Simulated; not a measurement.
# WH+ (septet): one geometry, many settings at distance W1–H2 = 6.877 Å

What do other methods and options give for WH+ (septet) at this geometry, and how long do they take?

Program: an electronic-structure code, Gaussian basis. Level of theory: the settings change from run to run. These are calculated values, not measurements.

31 further runs of the same task are left out: 29 that didn't finish, 2 set aside as unsound or not needed.

## (1) The geometry

The geometry derives from a PBE0/def2-TZVP stationary point (not a proven minimum). One bond is set to the value named and the two fragments are kept rigid. No spin-orbit coupling is included. Elements past krypton take def2 core potentials.

2 atoms, charge 1, spin multiplicity 7.

Atoms are counted from 1 here; the program's logs count them from 0.

No contacts short enough for the rule that draws bonds.

## (2) CCSD(T) on ROHF/def2-TZVP

The input, in.yaml:

```yaml
crystal:
  periodic: [false, false, false]
  atoms:
    - {symbol: W, position_ang: [0.000000, 0.000000, 0.000000]}
    - {symbol: H, position_ang: [0.000000, 0.000000, 6.877000]}
basis:
  gaussian: {orbitals: def2-TZVP}
total_charge: 1
magnetization: {spin_polarized: false, initial_magnetization: 6}
correlation: {method: ccsd_t, electrons: all}
```

Launch:

```console
dft run in.yaml --threads 1 --pin off --events-out ev --progress --plain --max-ram 2393MiB
```

Log (excerpt; [...] marks lines left out):

```text
Functional definition: HF
  name "HF"
  cite "Fock, Z. Phys. 61, 126 (1930) doi:10.1007/BF01340294"
  parent pbe
[...]
420 factors; integrals over basis functions are off by at most 2.0e-4 eV
[...]
mean field -1812.18793948 eV, -66.5966784306 hartree, gradient 1.2e-10 eV, S^2 12.000000; 20 other end points of the search recorded, 0 dependent functions left out
[...]
determinant -1812.18793948 eV, -66.5966784306 hartree, with singles and doubles -1817.77487243 eV, -66.8019944298 hartree
determinant -1812.18792277 eV, -66.5966778165 hartree, with singles and doubles -1817.77485494 eV, -66.8019937868 hartree
determinant -1812.18534533 eV, -66.5965830974 hartree, with singles and doubles -1817.77334834 eV, -66.8019384203 hartree
determinant -1812.18532587 eV, -66.5965823824 hartree, with singles and doubles -1817.77332543 eV, -66.8019375787 hartree
determinant -1811.75786234 eV, -66.5808733874 hartree, with singles and doubles -1817.14130560 eV, -66.7787112783 hartree
determinant -1812.18793948 eV, -66.5966784306 hartree, with singles and doubles -1817.80248497 eV, -66.8030091720 hartree
determinant -1812.18792277 eV, -66.5966778165 hartree, with singles and doubles -1817.80246879 eV, -66.8030085774 hartree
determinant -1812.18534533 eV, -66.5965830974 hartree, with singles and doubles -1817.80250694 eV, -66.8030099793 hartree
determinant -1812.18532587 eV, -66.5965823824 hartree, with singles and doubles -1817.80249221 eV, -66.8030094379 hartree
[...]
reference -1812.18793948 eV, -66.5966784306 hartree; 10, 4 occupied and 36, 42 virtual orbitals, 420 factors
second order -5.46493518 eV of doubles, -0.10119566 eV of singles
cycle   1  -5.61454521 eV  change    2.8e-7 eV  update   8.5e-7
perturbative correction -0.08866035 eV, -0.0032582077 hartree
Total energy: -1817.89114504 eV, -66.8062673693 hartree
```

It took 21 s on 1 thread of Arm Neoverse N1, shared host.

From the report: correlation -5.7032 eV; T1 0.011; largest double amplitude 0.02.

## (3) CCSDT(Q) on ROHF/def2-TZVP

in.yaml, as its differences from that of step 2:

```diff
@@ -9,2 +9,3 @@
 magnetization: {spin_polarized: false, initial_magnetization: 6}
-correlation: {method: ccsd_t, electrons: all}
+correlation: {method: ccsdt_q, electrons: outside_noble_gas}
+scf: {lower_state_search: off}
```

The command is unchanged.

Log (excerpt; [...] marks lines left out):

```text
Functional definition: HF
  name "HF"
  cite "Fock, Z. Phys. 61, 126 (1930) doi:10.1007/BF01340294"
  parent pbe
[...]
621 factors; integrals over basis functions are off by at most 7.4e-8 eV
[...]
mean field -1812.18792402 eV, -66.5966778628 hartree, gradient 2.3e-6 eV, S^2 12.000000; 0 other end points of the search recorded, 0 dependent functions left out
4 core orbitals not correlated: weight in the atoms' cores, before any rotation towards them, 1.000 or more for the frozen orbitals, at most 0.000 for the correlated occupied ones
reference -1812.18792402 eV, -66.5966778628 hartree; 6, 0 occupied and 36, 42 virtual orbitals, 621 factors
second order -1.02705977 eV of doubles, -0.00000207 eV of singles
cycle   1  -1.18726066 eV  change   -1.6e-1 eV  update   2.5e-2
[...]
cycle  11  -1.23574099 eV  change   -1.9e-8 eV  update   2.4e-7
perturbative correction -0.00034102 eV, -0.0000125324 hartree
Total energy: -1813.42400604 eV, -66.6421030391 hartree
Checks for a lower state left out: stability, starts, cluster_reference, orbital_swaps, neighbouring_geometries, increment
```

Wall time 8 s (1 thread of Arm Neoverse N1, shared host).

From the report: correlation -1.2361 eV; T1 0.004; largest double amplitude 0.03.

## (4) BCCD(T) on UHF/def2-TZVP

The input, in.yaml:

```yaml
crystal:
  periodic: [false, false, false]
  atoms:
    - {symbol: W, position_ang: [0.000000, 0.000000, 0.000000]}
    - {symbol: H, position_ang: [0.000000, 0.000000, 6.877000]}
basis:
  gaussian: {orbitals: def2-TZVP, fitting: {mean_field: def2-universal-jkfit}}
total_charge: 1
magnetization: {spin_polarized: true, initial_magnetization: 6}
correlation: {method: bccd_t, electrons: outside_noble_gas}
accuracy: high
output: {forces: true}
```

The command is unchanged.

Log (excerpt; [...] marks lines left out):

```text
Functional definition: HF
  name "HF"
  cite "Fock, Z. Phys. 61, 126 (1930) doi:10.1007/BF01340294"
  parent pbe
[...]
245 factors; integrals over basis functions are off by at most 1.5e0 eV
[...]
mean field -1812.31984661 eV, -66.6015259282 hartree, gradient 2.5e-8 eV, S^2 12.004743; 20 other end points of the search recorded, 0 dependent functions left out
determinant -1812.31984661 eV, -66.6015259282 hartree, with singles and doubles -1813.53790286 eV, -66.6462886700 hartree
determinant -1812.31982641 eV, -66.6015251860 hartree, with singles and doubles -1813.53786968 eV, -66.6462874507 hartree
determinant -1812.31899085 eV, -66.6014944799 hartree, with singles and doubles -1813.53564287 eV, -66.6462056170 hartree
determinant -1812.31897405 eV, -66.6014938623 hartree, with singles and doubles -1813.53564375 eV, -66.6462056491 hartree
[...]
determinant -1811.86954712 eV, -66.5849777274 hartree, with singles and doubles -1813.16625489 eV, -66.6326308589 hartree
4 core orbitals not correlated: weight in the atoms' cores, before any rotation towards them, 1.000 or more for the frozen orbitals, at most 0.000 for the correlated occupied ones
reference -1812.31984661 eV, -66.6015259282 hartree; 6, 0 occupied and 36, 42 virtual orbitals, 245 factors
second order -1.02035792 eV of doubles, -0.00000000 eV of singles
cycle   1  -1.21769409 eV  change    1.8e-4 eV  update   4.6e-4
[...]
cycle  18  -1.21760077 eV  change   8.6e-11 eV  update  4.8e-10
perturbative correction -0.00805425 eV, -0.0002959883 hartree
[...]
Total energy: -1813.54550163 eV, -66.6465679196 hartree
Atom 0 at     0.000000     0.000000     0.000000 Å, force    -0.000000    -0.000000     0.000274 eV/Å
Atom 1 at     0.000000     0.000000     6.877000 Å, force     0.000000     0.000000    -0.000274 eV/Å
Dipole moment:    -0.000000     0.000000    -0.089921 e Å
```

Run time: 12 s. Hardware: 1 thread of Arm Neoverse N1, shared host.

From the report: ⟨S²⟩ of the determinant 12.005 (pure septet: 12.00); correlation -1.2257 eV; largest double amplitude 0.04.

## (5) The runs in one table

```
                     level         correlated  functions  energy (eV)  time
 CCSD(T) on ROHF/def2-TZVP                all         46   -1817.8911  21 s
CCSDT(Q) on ROHF/def2-TZVP  outside noble gas         46   -1813.4240   8 s
  BCCD(T) on UHF/def2-TZVP  outside noble gas         46   -1813.5455  12 s
```

## (6) Outcome

| quantity | value |
| --- | --- |
| runs | 3 |
| quickest | CCSDT(Q) on ROHF/def2-TZVP, 8 s |
| slowest | CCSD(T) on ROHF/def2-TZVP, 21 s |

In words: Total energies in different bases, with other cores or another treatment of relativity can't be set against each other. CCSD(T) on ROHF/def2-TZVP took 3 times as long as CCSDT(Q) on ROHF/def2-TZVP; the jobs differ in more than the method.
